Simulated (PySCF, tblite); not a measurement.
# HSiCl2SBu: geometry, infrared bands, NMR shifts and electronic excitations

Wanted: the infrared bands, NMR shifts and electronic excitations of HSiCl2SBu (`CCCCS[SiH](Cl)Cl`), by calculation.

Programs: tblite 0.8.0 and PySCF 2.14.0, with density-fitted response routines of our own. Each step states its level of theory. These are calculated values for one molecule in the gas phase, unless marked as measured. Atoms count from 0, in the outputs and in this text.

## Step 1: Starting geometry

18 atoms, charge 0, multiplicity 1; geometry from: GFN2-xTB.

Bonds of the start (Å): C0–C1 1.52, C1–C2 1.53, C2–C3 1.52, C3–S4 1.83, S4–Si5 2.14, Si5–Cl6 2.01, Si5–Cl7 2.02, C0–H8 1.09, C0–H9 1.09, C0–H10 1.09, C1–H11 1.09, C1–H12 1.09, C2–H13 1.09, C2–H14 1.09, C3–H15 1.09, C3–H16 1.09, Si5–H17 1.45.

## Step 2: Harmonic vibrations with GFN2-xTB

The job: settings as JSON, then the geometry in Å.

```
{"job": {"kind": "ir", "xc": "GFN2-xTB", "basis": "xTB"}, "charge": 0, "multiplicity": 1}
C     -2.505809     0.796223    -0.662432
C     -1.460951     0.019464     0.128150
C     -0.428105    -0.630677    -0.788564
C      0.638366    -1.392434    -0.020810
S      1.645247    -0.328144     1.083524
Si     2.818803     0.804419    -0.304255
Cl     4.437942     1.474022     0.673021
Cl     3.355911    -0.352072    -1.871238
H     -3.027736     0.139362    -1.355109
H     -2.037768     1.593387    -1.235888
H     -3.238262     1.239913     0.007268
H     -1.951678    -0.756593     0.719146
H     -0.952193     0.690659     0.822851
H      0.045365     0.134250    -1.408924
H     -0.927128    -1.337444    -1.457526
H      0.186513    -2.122232     0.649566
H      1.323751    -1.902017    -0.695889
H      2.068973     1.936230    -0.824068
```

**Question.** This job is followed by: PBE0-D3(BJ)/def2-SVP geometry optimisation, gas phase; GIAO PBE0/pcSseg-1 NMR shielding, non-relativistic, gas phase; TDDFT wB97X-D/def2-SVPD, vertical, gas phase, core orbitals frozen in the response; GIAO wB97X-D/pcSseg-1 NMR shielding, non-relativistic, gas phase. What will the session give for the following? strongest single infrared mode (GFN2-xTB); zero-point energy (GFN2-xTB); point group; rotational constants (main isotopes); ¹³C shifts against TMS (PBE0/pcSseg-1); ¹H shifts against TMS (PBE0/pcSseg-1, means over atoms taken as alike); ³³S shifts against CS2 (PBE0/pcSseg-1); ²⁹Si shifts against TMS (PBE0/pcSseg-1); ³⁵Cl shifts against HCl (PBE0/pcSseg-1, means over atoms taken as alike); lowest singlet (wB97X-D/def2-SVPD); brightest single state of those computed; lowest triplet; vertical ionisation energy (ΔSCF); range of the shift of Cl6.

The runs gave:

| quantity | value |
| --- | --- |
| strongest single infrared mode (GFN2-xTB) | 652 cm⁻¹, 240 km/mol |
| zero-point energy (GFN2-xTB) | 84.6 kcal/mol |
| point group | C1 |
| rotational constants (main isotopes) | 1.39, 0.53, 0.49 GHz |
| ¹³C shifts against TMS (PBE0/pcSseg-1) | 35.9, 34.3, 22.4, 15.6 ppm |
| ¹H shifts against TMS (PBE0/pcSseg-1, means over atoms taken as alike) | 6.28, 2.80, 1.41, 1.29, 0.97 ppm |
| ³³S shifts against CS2 (PBE0/pcSseg-1) | -89 ppm |
| ²⁹Si shifts against TMS (PBE0/pcSseg-1) | 29.7 ppm |
| ³⁵Cl shifts against HCl (PBE0/pcSseg-1, means over atoms taken as alike) | 82 ppm |
| measured, and computed on the same scale | Si5 δ 2.4, 29.7 ppm |
| lowest singlet (wB97X-D/def2-SVPD) | 5.62 eV (221 nm), f = 0.004 |
| brightest single state of those computed | state 5, 7.42 eV, f = 0.052 |
| lowest triplet | 5.31 eV |
| vertical ionisation energy (ΔSCF) | 9.42 eV |
| range of the shift of Cl6 | 73 to 82 ppm |

In words: No mode is imaginary among the 48: a minimum at this level. The strongest single mode, at 652 cm⁻¹, moves mainly H17. GFN2-xTB is a fitted tight-binding method: band positions and strengths are rough. Its intensities can rank the bands wrongly. Over 10 steps the energy fell by 0.115 eV; of the close pairs, Si5–Cl7 changed most, 2.020 to 2.066 Å. At PBE0/pcSseg-1: The largest span, 257 ppm, is at S4, where the paramagnetic term is -472 ppm. The one measured ²⁹Si shift is missed by +27.3 ppm (computed less measured, unscaled). Vibration, temperature and solvent are missing from the calculation, and it holds one conformer, so part of the miss against the measured shifts is not the functional's. The first singlet state (HOMO→LUMO 0.90) lies at 5.62 eV and is weak; of the 10 states computed, the strongest absorption comes from state 5 at 7.42 eV. The lowest triplet lies 0.31 eV below the lowest singlet (triplets in Tamm-Dancoff, singlets in full TDDFT). ΔSCF puts the ionisation energy at 9.42 eV, 0.15 eV above −ε(HOMO). In ppm, Cl6 (with its like atoms) moves most: its shift spreads over 9 ppm, from 73 (wB97X-D/pcSseg-1) to 82 (PBE0/pcSseg-1). Part of that comes from the computed reference.

**Sources of the measured values.**

U. Herzog, Habilitationsschrift, TU Bergakademie Freiberg, 2002/2003 reports, for a solution: ²⁹Si shift of Si5 against TMS 2.4 ppm.

Wall time of the runs with 18 atoms in the input, where recorded: PBE0/pcSseg-1 NMR shielding, 62 s; wB97X-D/pcSseg-1 NMR shielding, 82 s; TDDFT wB97X-D/def2-SVPD, 4.9 min; PBE0-D3(BJ)/def2-SVP geometry optimisation, 4.9 min. They ran on one thread (processor not recorded). Each time covers all that its run computed.
